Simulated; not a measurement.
# C₄H₉AuN₂: single points with varied inputs, part 2 of 2

Gaussian basis; the settings change from run to run.

### 8 BLYP/def2-SVPD

This run has atoms shaken by 0.15 Å.

in.yaml reads:

```yaml
crystal:
  periodic: [false, false, false]
  atoms:
    - {symbol: C, position_ang: [3.373301, -1.362521, 3.060518]}
    - {symbol: C, position_ang: [2.183754, -0.902581, 1.791436]}
    - {symbol: N, position_ang: [1.415947, -0.591388, 1.290793]}
    - {symbol: Au, position_ang: [0.134133, 0.034642, -0.055872]}
    - {symbol: N, position_ang: [-1.199577, 0.306860, -1.544872]}
    - {symbol: C, position_ang: [-1.093626, 1.341512, -2.185829]}
    - {symbol: C, position_ang: [-2.673132, 0.122524, -1.364304]}
    - {symbol: H, position_ang: [3.017716, -1.711617, 3.893075]}
    - {symbol: H, position_ang: [3.863294, -1.931540, 2.433119]}
    - {symbol: H, position_ang: [3.671494, -0.460146, 3.269983]}
    - {symbol: H, position_ang: [-0.263199, 1.737051, -2.478833]}
    - {symbol: H, position_ang: [-1.484209, 2.254294, -1.786021]}
    - {symbol: H, position_ang: [-1.523391, 1.117041, -3.399782]}
    - {symbol: H, position_ang: [-3.088929, 0.684350, -0.554456]}
    - {symbol: H, position_ang: [-2.909392, -1.142477, -0.458752]}
    - {symbol: H, position_ang: [-3.593591, 0.094501, -1.868027]}
basis:
  gaussian: {orbitals: def2-SVPD}
hamiltonian: {xc: {name: BLYP}}
output: {forces: true}
```

On the command line:

```console
dft run in.yaml --threads 2 --pin off --events-out ev --progress --plain --max-ram 32768MiB --backend cpu
```

The log of the run:

```text
Functional definition: BLYP
  name "BLYP"
  cite "Becke, Phys. Rev. A 38, 3098 (1988) doi:10.1103/PhysRevA.38.3098"
  cite "Lee, Yang & Parr, Phys. Rev. B 37, 785 (1988) doi:10.1103/PhysRevB.37.785"
  parameter beta = 0.0042
  parameter a = 0.04918
  parameter b = 0.132
  parameter c = 0.2533
  parameter d = 0.349
  exchange = b88_x(beta = beta)
  correlation = lyp_c(a = a, b = b, c = c, d = d)
1929 factors; their error is unknown
mean field evaluation 1: about -10923.1914 eV, gradient 1.0e2 eV
mean field evaluation 2: about -10756.8257 eV, gradient 2.5e2 eV
mean field evaluation 4: about -10946.2463 eV, gradient 3.2e1 eV
mean field evaluation 8: about -10948.2032 eV, gradient 5.2e-1 eV
mean field evaluation 16: about -10948.1175 eV, gradient 4.5e-3 eV
mean field -10948.11754604 eV, -402.3358989163 hartree, gradient 4.5e-5 eV, S^2 0.000000; 1 other end points of the search recorded, 0 dependent functions left out
the calculation of the forces begins
reference -10948.11800909 eV, -402.3359159331 hartree; 33, 33 occupied and 194, 194 virtual orbitals, 1929 factors
Total energy: -10948.11800909 eV, -402.3359159331 hartree
Atom 0 at     3.373301    -1.362521     3.060518 Å, force    -4.797369     1.783055    -6.182077 eV/Å
Atom 1 at     2.183754    -0.902581     1.791436 Å, force    37.288158   -15.876127    27.852421 eV/Å
Atom 2 at     1.415947    -0.591388     1.290793 Å, force   -34.702841    14.878287   -23.924410 eV/Å
Atom 3 at     0.134133     0.034642    -0.055872 Å, force    -1.506984    -0.748268    -0.268905 eV/Å
Atom 4 at    -1.199577     0.306860    -1.544872 Å, force    -2.814781    -9.916511     5.837940 eV/Å
Atom 5 at    -1.093626     1.341512    -2.185829 Å, force    -3.834097     7.047525    -9.015753 eV/Å
Atom 6 at    -2.673132     0.122524    -1.364304 Å, force     1.415968    -4.566381     6.248511 eV/Å
Atom 7 at     3.017716    -1.711617     3.893075 Å, force    -3.156038    -3.019440     4.786416 eV/Å
Atom 8 at     3.863294    -1.931540     2.433119 Å, force     3.775649    -3.330402    -2.644959 eV/Å
Atom 9 at     3.671494    -0.460146     3.269983 Å, force     2.860395     5.515802     0.839700 eV/Å
Atom 10 at    -0.263199     1.737051    -2.478833 Å, force     6.884182     1.651227    -1.648089 eV/Å
Atom 11 at    -1.484209     2.254294    -1.786021 Å, force    -1.937906     1.734224     0.468069 eV/Å
Atom 12 at    -1.523391     1.117041    -3.399782 Å, force     0.179803     1.157871     1.965208 eV/Å
Atom 13 at    -3.088929     0.684350    -0.554456 Å, force     0.257191     1.528425     1.429210 eV/Å
Atom 14 at    -2.909392    -1.142477    -0.458752 Å, force     0.650479     2.571839    -2.393864 eV/Å
Atom 15 at    -3.593591     0.094501    -1.868027 Å, force    -0.561807    -0.411125    -3.349419 eV/Å
Dipole moment:     1.333384    -0.339819     1.337944 e Å
```

Run time: 7 s. Hardware: 2 threads of AMD EPYC 7R13, shared host.

Largest force 49.175 eV/Å, dipole 9.22 D.

### 9 revPBE0/def2-SVPD

in.yaml reads:

```yaml
crystal:
  periodic: [false, false, false]
  atoms:
    - {symbol: C, position_ang: [3.289940, -1.208835, 2.932607]}
    - {symbol: C, position_ang: [2.277916, -0.901381, 1.950382]}
    - {symbol: N, position_ang: [1.471664, -0.651925, 1.174352]}
    - {symbol: Au, position_ang: [0.063757, -0.167918, -0.122960]}
    - {symbol: N, position_ang: [-1.309671, 0.243140, -1.462001]}
    - {symbol: C, position_ang: [-1.155165, 1.426195, -2.264614]}
    - {symbol: C, position_ang: [-2.689132, 0.018448, -1.123958]}
    - {symbol: H, position_ang: [2.822218, -1.633725, 3.822473]}
    - {symbol: H, position_ang: [4.002055, -1.929636, 2.526647]}
    - {symbol: H, position_ang: [3.823794, -0.299003, 3.213014]}
    - {symbol: H, position_ang: [-0.115514, 1.556296, -2.573003]}
    - {symbol: H, position_ang: [-1.474150, 2.357925, -1.760516]}
    - {symbol: H, position_ang: [-1.762842, 1.341919, -3.180273]}
    - {symbol: H, position_ang: [-3.142788, 0.826585, -0.519713]}
    - {symbol: H, position_ang: [-2.808677, -0.915391, -0.570302]}
    - {symbol: H, position_ang: [-3.293414, -0.062694, -2.042145]}
basis:
  gaussian: {orbitals: def2-SVPD}
hamiltonian: {xc: {name: revPBE0}}
```

The command is unchanged.

The log of the run:

```text
Functional definition: revPBE0
  name "revPBE0"
  cite "Zhang & Yang, Phys. Rev. Lett. 80, 890 (1998) doi:10.1103/PhysRevLett.80.890"
  cite "Adamo & Barone, J. Chem. Phys. 110, 6158 (1999) doi:10.1063/1.478522"
  cite "Perdew, Burke & Ernzerhof, Phys. Rev. Lett. 77, 3865 (1996) doi:10.1103/PhysRevLett.77.3865"
  parameter a = 0.25
  parameter kappa = 1.245
  parameter beta = 0.06672455060314922
  exchange = (1 - a)*pbe_x(kappa = kappa, mu = beta*pi^2/3) + a*exact_x
  correlation = pbe_c(beta = beta)
1976 factors; their error is unknown
mean field evaluation 1: about -10950.6715 eV, gradient 6.3e1 eV
mean field evaluation 2: about -10894.8392 eV, gradient 1.3e2 eV
mean field evaluation 4: about -10959.9025 eV, gradient 1.0e1 eV
mean field evaluation 8: about -10960.2712 eV, gradient 2.5e-1 eV
mean field evaluation 16: about -10960.3176 eV, gradient 9.6e-4 eV
mean field -10960.31757851 eV, -402.7842418401 hartree, gradient 2.2e-5 eV, S^2 0.000000; 0 other end points of the search recorded, 0 dependent functions left out
reference -10960.31763396 eV, -402.7842438779 hartree; 33, 33 occupied and 194, 194 virtual orbitals, 1976 factors
Total energy: -10960.31763396 eV, -402.7842438779 hartree
```

It took 6 s on 2 threads of AMD EPYC 7R13, shared host.

### 10 B97/def2-mTZVPP

Set apart from the defaults: charge +1, multiplicity 2, finite nuclei.

Edit in.yaml of step 9 so:

```diff
@@ -20,3 +20,5 @@
 basis:
-  gaussian: {orbitals: def2-SVPD}
-hamiltonian: {xc: {name: revPBE0}}
+  gaussian: {orbitals: def2-mTZVPP, nuclear_model: gaussian}
+total_charge: 1
+magnetization: {spin_polarized: true, initial_magnetization: 1}
+hamiltonian: {xc: {name: B97}}
```

Same command.

The log of the run:

```text
Functional definition: B97
  name "B97"
  cite "Becke, J. Chem. Phys. 107, 8554 (1997) doi:10.1063/1.475007"
  parameter cx = 0.1943
  parameter cx0 = 0.8094
  parameter cx1 = 0.5073
  parameter cx2 = 0.7481
  parameter css0 = 0.1737
  parameter css1 = 2.3487
  parameter css2 = -2.4868
  parameter cos0 = 0.9454
  parameter cos1 = 0.7471
  parameter cos2 = -4.5961
  exchange = spin_sum(e_x_unif_s*poly(b97_u_x, cx0, cx1, cx2)) + cx*exact_x
  correlation = spin_sum(e_c_pw_same_spin*poly(b97_u_same, css0, css1, css2))
      + integral(e_c_pw_opposite_spin*poly(b97_u_opposite, cos0, cos1, cos2))
1940 factors; their error is unknown
mean field evaluation 1: about -10941.8049 eV, gradient 6.6e1 eV
mean field evaluation 2: about -10898.9438 eV, gradient 1.1e2 eV
mean field evaluation 4: about -10961.2104 eV, gradient 1.3e1 eV
mean field evaluation 8: about -10962.0318 eV, gradient 6.0e-1 eV
mean field evaluation 16: about -10962.0599 eV, gradient 1.8e-3 eV
mean field -10962.05994021 eV, -402.8482724516 hartree, gradient 7.3e-5 eV, S^2 0.755136; 0 other end points of the search recorded, 0 dependent functions left out
reference -10962.05997248 eV, -402.8482736374 hartree; 33, 32 occupied and 172, 173 virtual orbitals, 1940 factors
Total energy: -10962.05997248 eV, -402.8482736374 hartree
```

It took 21 s on 2 threads of AMD EPYC 7R13, shared host; peak memory 1.1 GiB.

⟨S²⟩ 0.755.

### 11 The runs in one table

```tsv
level	charge	multiplicity	geometry	functions	energy (eV)	time
r2SCANh/def2-TZVPD	0	1	relaxed	346	-10967.065	6 s
B2GP-PLYP/def2-mTZVPP	-1	2	relaxed	205	-10950.320	2.5 min
wB97X/ANO-RCC-VTZP	0	1	relaxed	390	-524806.413	4.2 min
wB97/def2-SVP	0	1	relaxed, point charge	161	-10961.003	33 s
B3LYP/def2-mTZVP	0	1	relaxed, point charge	177	-10971.758	4.3 s
wPBEh/def2-mTZVPP	0	1	relaxed	205	-10961.834	5.5 s
BLYP/def2-SVPD	0	1	shaken	227	-10948.118	7 s
revPBE0/def2-SVPD	0	1	relaxed	227	-10960.318	6 s
B97/def2-mTZVPP	1	2	relaxed	205	-10962.060	21 s
```

### 12 What came out

This closing draws on all 2 parts.

| quantity | value |
| --- | --- |
| runs | 9 |
| quickest | B3LYP/def2-mTZVP, 4.3 s |
| slowest | wB97X/ANO-RCC-VTZP, 4.2 min |
| spread of total energies, same state and geometry | 513846.1 eV |
| dipole, same state and geometry | 7.99 to 8.85 D |

In words: Run time spans a factor of 58, from B3LYP/def2-mTZVP to wB97X/ANO-RCC-VTZP. The jobs differ in tasks and options as well as level. Total energies at one charge and spin differ by 513846 eV between levels, so only differences within one level mean anything. Some of these runs are scalar-relativistic and others not, which shifts the totals of all-electron atoms past neon by eV; core potentials, where a basis has them, take the core out of the total altogether. At the PBE0-D4/def2-TZVP geometry and in the same state, runs without warnings or point charges leave forces up to 1.16 eV/Å (wB97X/ANO-RCC-VTZP), against 49.2 eV/Å where the atoms were moved.
